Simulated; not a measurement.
# CH4AlFOSi: a spread of methods and bases, part 2 of 2

Gaussian basis; the settings change from run to run.

## 6. B3LYP5/cc-pVTZ-DK

This run has unrestricted orbitals, atoms shaken by 0.15 Å, finite nuclei, a point charge of 1.00 e beside it.

in.yaml reads:

```yaml
crystal:
  periodic: [false, false, false]
  atoms:
    - {symbol: F, position_ang: [-1.867837, -2.646399, 1.329576]}
    - {symbol: Al, position_ang: [-1.194265, -1.378064, 0.751107]}
    - {symbol: O, position_ang: [-1.165377, 0.730923, 0.620976]}
    - {symbol: C, position_ang: [-0.227787, 1.058982, -0.138743]}
    - {symbol: Si, position_ang: [1.384120, -0.327484, -0.654475]}
    - {symbol: H, position_ang: [-0.479320, 1.697134, -0.674178]}
    - {symbol: H, position_ang: [0.233527, 1.686096, 0.485797]}
    - {symbol: H, position_ang: [2.107957, -0.372582, -0.126995]}
    - {symbol: H, position_ang: [1.064903, -0.447539, -1.909494]}
basis:
  gaussian: {orbitals: cc-pVTZ-DK, nuclear_model: gaussian, point_charges: [{charge: 1.00, position_ang: [7.037, 0.182, -0.945]}]}
magnetization: {spin_polarized: true, initial_magnetization: 0}
hamiltonian: {xc: {name: B3LYP5}}
output: {forces: true}
```

The run is started by

```console
$ dft run in.yaml --threads 4 --pin off --events-out ev --progress --plain --max-ram 10444MiB
```

Standard output (excerpt; [...] marks lines left out):

```text
Functional definition: B3LYP5
  name "B3LYP5"
  cite "Stephens, Devlin, Chabalowski & Frisch, J. Phys. Chem. 98, 11623 (1994) doi:10.1021/j100096a001"
  cite "Becke, Phys. Rev. A 38, 3098 (1988) doi:10.1103/PhysRevA.38.3098"
  cite "Lee, Yang & Parr, Phys. Rev. B 37, 785 (1988) doi:10.1103/PhysRevB.37.785"
  cite "Vosko, Wilk & Nusair, Can. J. Phys. 58, 1200 (1980) doi:10.1139/p80-159"
[...]
1287 factors; their error is unknown
[...]
mean field -20359.41668239 eV, -748.1947629694 hartree, gradient 2.3e-5 eV, S^2 0.000000; 1 other end points of the search recorded, 0 dependent functions left out
[...]
reference -20359.41696216 eV, -748.1947732509 hartree; 27, 27 occupied and 187, 187 virtual orbitals, 1287 factors
Total energy: -20359.41696216 eV, -748.1947732509 hartree
Relativity: scalar
Atom 0 at    -1.867837    -2.646399     1.329576 Å, force    -2.084238    -3.195245     1.734440 eV/Å
Atom 1 at    -1.194265    -1.378064     0.751107 Å, force     3.599106     6.280067    -2.727791 eV/Å
Atom 2 at    -1.165377     0.730923     0.620976 Å, force    -7.316317    -7.044569     4.636692 eV/Å
Atom 3 at    -0.227787     1.058982    -0.138743 Å, force     8.943141    -8.244905     4.536267 eV/Å
Atom 4 at     1.384120    -0.327484    -0.654475 Å, force   -41.247664     3.433006   -20.923843 eV/Å
Atom 5 at    -0.479320     1.697134    -0.674178 Å, force    -4.033129     9.064843   -11.182118 eV/Å
Atom 6 at     0.233527     1.686096     0.485797 Å, force     4.091589     2.771194     2.642113 eV/Å
Atom 7 at     2.107957    -0.372582    -0.126995 Å, force    37.854726    -2.212623    26.288613 eV/Å
Atom 8 at     1.064903    -0.447539    -1.909494 Å, force     0.182875    -0.854842    -5.004611 eV/Å
Dipole moment:     0.078736    -0.094224    -0.065590 e Å
```

Run time: 3.1 s. Hardware: 4 threads of Intel Xeon 6975P-C, shared host; peak memory 0.71 GiB.

Largest force 46.378 eV/Å, dipole 0.67 D, ⟨S²⟩ 0.000.

## 7. r2SCANh/def2-TZVP

Options: unrestricted orbitals, D3(BJ) dispersion.

in.yaml reads:

```yaml
crystal:
  periodic: [false, false, false]
  atoms:
    - {symbol: F, position_ang: [-1.867643, -2.354096, 1.360771]}
    - {symbol: Al, position_ang: [-0.935608, -1.184128, 0.684067]}
    - {symbol: O, position_ang: [-1.220860, 0.508417, 0.748544]}
    - {symbol: C, position_ang: [-0.122098, 1.074705, 0.007017]}
    - {symbol: Si, position_ang: [0.949224, -0.427147, -0.572429]}
    - {symbol: H, position_ang: [-0.509245, 1.651323, -0.839074]}
    - {symbol: H, position_ang: [0.443041, 1.755482, 0.651533]}
    - {symbol: H, position_ang: [2.326195, -0.464405, -0.010050]}
    - {symbol: H, position_ang: [1.025498, -0.606351, -2.047479]}
basis:
  gaussian: {orbitals: def2-TZVP}
magnetization: {spin_polarized: true, initial_magnetization: 0}
hamiltonian: {xc: {name: r2SCANh}, dispersion: d3bj}
```

Launched as before.

Standard output (excerpt; [...] marks lines left out):

```text
Warning: the engine holds no damping parameters fitted to this dispersion correction and functional, so the run takes those fitted to r2scanh beside the three-body term, which d3bj leaves out (hamiltonian.dispersion, under Limitations)
Functional definition: r2SCANh
  name "r2SCANh"
  cite "Bursch, Neugebauer, Ehlert & Grimme, J. Chem. Phys. 156, 134105 (2022) doi:10.1063/5.0086040"
  cite "Furness, Kaplan, Ning, Perdew & Sun, J. Phys. Chem. Lett. 11, 8208 (2020) doi:10.1021/acs.jpclett.0c02405"
  cite "Furness, Kaplan, Ning, Perdew & Sun, J. Phys. Chem. Lett. 11, 9248 (2020) doi:10.1021/acs.jpclett.0c03077"
  parent r2scan
[...]
1174 factors; their error is unknown
[...]
mean field -20341.44129669 eV, -747.5341797292 hartree, gradient 2.1e-5 eV, S^2 0.000000; 0 other end points of the search recorded, 0 dependent functions left out
reference -20341.44131290 eV, -747.5341803248 hartree; 27, 27 occupied and 164, 164 virtual orbitals, 1174 factors
Total energy: -20341.49638912 eV, -747.5362043389 hartree
```

Run time: 3 s. Hardware: 4 threads of Intel Xeon 6975P-C, shared host; peak memory 0.65 GiB.

⟨S²⟩ 0.000.

## 8. PBE-QIDH/x2c-TZVPPall

This run has atoms shaken by 0.15 Å, high accuracy.

in.yaml reads:

```yaml
crystal:
  periodic: [false, false, false]
  atoms:
    - {symbol: F, position_ang: [-1.777962, -2.340919, 1.674517]}
    - {symbol: Al, position_ang: [-0.951444, -1.297538, 0.663549]}
    - {symbol: O, position_ang: [-0.932166, 0.298064, 0.759919]}
    - {symbol: C, position_ang: [-0.202646, 1.184984, 0.354216]}
    - {symbol: Si, position_ang: [1.085135, -0.331564, -0.557360]}
    - {symbol: H, position_ang: [-0.545572, 1.734691, -0.908203]}
    - {symbol: H, position_ang: [0.400116, 1.713125, 0.642238]}
    - {symbol: H, position_ang: [2.312113, -0.484968, -0.104922]}
    - {symbol: H, position_ang: [1.109402, -0.413926, -2.023140]}
basis:
  gaussian: {orbitals: x2c-TZVPPall}
hamiltonian: {xc: {name: PBE-QIDH}}
accuracy: high
output: {forces: true}
```

Launched as before.

Standard output (excerpt; [...] marks lines left out):

```text
Functional definition: PBE-QIDH
  name "PBE-QIDH"
  cite "Brémond, Sancho-García, Pérez-Jiménez & Adamo, J. Chem. Phys. 141, 031101 (2014) doi:10.1063/1.4890314"
  cite "Perdew, Burke & Ernzerhof, Phys. Rev. Lett. 77, 3865 (1996) doi:10.1103/PhysRevLett.77.3865"
[...]
3968 factors; integrals over basis functions are off by at most 1.7e-8 eV
[...]
mean field -20346.43811692 eV, -747.7178094856 hartree, gradient 2.2e-8 eV, S^2 0.000000; 0 other end points of the search recorded, 0 dependent functions left out
13 core orbitals not correlated: weight in the atoms' cores, before any rotation towards them, 1.000 or more for the frozen orbitals, at most 0.000 for the correlated occupied ones
reference -20346.43811831 eV, -747.7178095369 hartree; 14, 14 occupied and 206, 206 virtual orbitals, 3968 factors
second order -26.00082103 eV of doubles, -0.00000000 eV of singles
[...]
Total energy: -20355.10505865 eV, -748.0363137198 hartree
Relativity: scalar
Atom 0 at    -1.777962    -2.340919     1.674517 Å, force     0.318714     0.714812    -0.816097 eV/Å
Atom 1 at    -0.951444    -1.297538     0.663549 Å, force     1.227343    -3.444195     0.006227 eV/Å
Atom 2 at    -0.932166     0.298064     0.759919 Å, force    -7.522351    -0.693548     5.819290 eV/Å
Atom 3 at    -0.202646     1.184984     0.354216 Å, force    -4.976711    -6.083659   -16.569123 eV/Å
Atom 4 at     1.085135    -0.331564    -0.557360 Å, force    -4.582871     1.085222    -1.091855 eV/Å
Atom 5 at    -0.545572     1.734691    -0.908203 Å, force     0.576935    -1.240856     3.939196 eV/Å
Atom 6 at     0.400116     1.713125     0.642238 Å, force    10.630425    10.466303     7.625258 eV/Å
Atom 7 at     2.312113    -0.484968    -0.104922 Å, force     4.193171    -0.724812     1.422970 eV/Å
Atom 8 at     1.109402    -0.413926    -2.023140 Å, force     0.135345    -0.079267    -0.335865 eV/Å
Dipole moment:     0.051125     0.051606    -0.113185 e Å
```

Wall time 22 s (4 threads of Intel Xeon 6975P-C, shared host); peak memory 1.6 GiB.

Largest force 18.339 eV/Å, dipole 0.65 D.

## 9. B3LYP5/def2-TZVPP

This run has unrestricted orbitals, finite nuclei.

in.yaml reads:

```yaml
crystal:
  periodic: [false, false, false]
  atoms:
    - {symbol: F, position_ang: [-1.867643, -2.354096, 1.360771]}
    - {symbol: Al, position_ang: [-0.935608, -1.184128, 0.684067]}
    - {symbol: O, position_ang: [-1.220860, 0.508417, 0.748544]}
    - {symbol: C, position_ang: [-0.122098, 1.074705, 0.007017]}
    - {symbol: Si, position_ang: [0.949224, -0.427147, -0.572429]}
    - {symbol: H, position_ang: [-0.509245, 1.651323, -0.839074]}
    - {symbol: H, position_ang: [0.443041, 1.755482, 0.651533]}
    - {symbol: H, position_ang: [2.326195, -0.464405, -0.010050]}
    - {symbol: H, position_ang: [1.025498, -0.606351, -2.047479]}
basis:
  gaussian: {orbitals: def2-TZVPP, nuclear_model: gaussian}
magnetization: {spin_polarized: true, initial_magnetization: 0}
hamiltonian: {xc: {name: B3LYP5}}
```

The command is unchanged.

Standard output (excerpt; [...] marks lines left out):

```text
Functional definition: B3LYP5
  name "B3LYP5"
  cite "Stephens, Devlin, Chabalowski & Frisch, J. Phys. Chem. 98, 11623 (1994) doi:10.1021/j100096a001"
  cite "Becke, Phys. Rev. A 38, 3098 (1988) doi:10.1103/PhysRevA.38.3098"
  cite "Lee, Yang & Parr, Phys. Rev. B 37, 785 (1988) doi:10.1103/PhysRevB.37.785"
  cite "Vosko, Wilk & Nusair, Can. J. Phys. 58, 1200 (1980) doi:10.1139/p80-159"
[...]
1307 factors; their error is unknown
[...]
mean field -20341.77002673 eV, -747.5462603355 hartree, gradient 1.6e-5 eV, S^2 0.000000; 0 other end points of the search recorded, 0 dependent functions left out
reference -20341.77030237 eV, -747.5462704649 hartree; 27, 27 occupied and 206, 206 virtual orbitals, 1307 factors
Total energy: -20341.77030237 eV, -747.5462704649 hartree
```

Run time: 2.5 s. Hardware: 4 threads of Intel Xeon 6975P-C, shared host; peak memory 0.77 GiB.

⟨S²⟩ 0.000.

## 10. rPW86-PBE/def2-SVP

Options: density fitting with cc-pVTZ-jkfit, rVV10 dispersion.

in.yaml: that of step 9 with these lines changed.

```diff
@@ -13,4 +13,3 @@
 basis:
-  gaussian: {orbitals: def2-TZVPP, nuclear_model: gaussian}
-magnetization: {spin_polarized: true, initial_magnetization: 0}
-hamiltonian: {xc: {name: B3LYP5}}
+  gaussian: {orbitals: def2-SVP, fitting: {mean_field: cc-pVTZ-jkfit}}
+hamiltonian: {xc: {name: rPW86-PBE}, dispersion: rvv10}
```

Same command.

Standard output (excerpt; [...] marks lines left out):

```text
Functional definition: rPW86-PBE+rVV10
  name "rPW86-PBE+rVV10"
  cite "Murray, Lee & Langreth, J. Chem. Theory Comput. 5, 2754 (2009) doi:10.1021/ct900365q"
  cite "Perdew, Burke & Ernzerhof, Phys. Rev. Lett. 77, 3865 (1996) doi:10.1103/PhysRevLett.77.3865"
  cite "Vydrov & Van Voorhis, J. Chem. Phys. 133, 244103 (2010) doi:10.1063/1.3521275"
  cite "Sabatini, Gorni & de Gironcoli, Phys. Rev. B 87, 041108(R) (2013) doi:10.1103/PhysRevB.87.041108"
  parent "pbe"
[...]
599 factors; integrals over basis functions are off by at most 1.2e-1 eV
[...]
mean field -20353.99623974 eV, -747.9955653762 hartree, gradient 1.1e-5 eV, S^2 0.000000; 0 other end points of the search recorded, 0 dependent functions left out
reference -20353.99635003 eV, -747.9955694294 hartree; 27, 27 occupied and 71, 71 virtual orbitals, 599 factors
Total energy: -20353.99635003 eV, -747.9955694294 hartree
```

Wall time 1.2 s (4 threads of Intel Xeon 6975P-C, shared host).

## 11. All runs side by side

```csv
level,charge,multiplicity,geometry,functions,energy (eV),time
PBE0-DH/STO-3G,0,1,relaxed,37,-20076.478,0.35 s
wB97/cc-pVTZ,0,1,relaxed,214,-20344.372,11 s
HF/pcseg-2,1,2,"relaxed, point charge",214,-20273.219,27 s
B3LYP/6-31G,0,1,relaxed,61,-20339.946,1.6 s
B3LYP5/cc-pVTZ-DK,0,1,"shaken, point charge",214,-20359.417,3.1 s
r2SCANh/def2-TZVP,0,1,relaxed,191,-20341.496,3 s
PBE-QIDH/x2c-TZVPPall,0,1,shaken,233,-20355.105,22 s
B3LYP5/def2-TZVPP,0,1,relaxed,233,-20341.770,2.5 s
rPW86-PBE/def2-SVP,0,1,relaxed,98,-20353.996,1.2 s
```

## 12. Results

The summary covers parts 1 to 2.

```
                                         quantity                   value
                                             runs                       9
                                         quickest  PBE0-DH/STO-3G, 0.35 s
                                          slowest        HF/pcseg-2, 27 s
spread of total energies, same state and geometry                277.5 eV
                  dipole, same state and geometry          2.05 to 3.00 D
```

In words: HF/pcseg-2 took 77 times as long as PBE0-DH/STO-3G. The jobs differ in tasks and options as well as level. Total energies at one charge and spin differ by 278 eV between levels, so only differences within one level mean anything. At the PBE0-D4/def2-TZVP geometry and in the same state, the sound runs without point charges leave forces up to 2.00 eV/Å (B3LYP/6-31G), against 18.3 eV/Å where the atoms were moved.
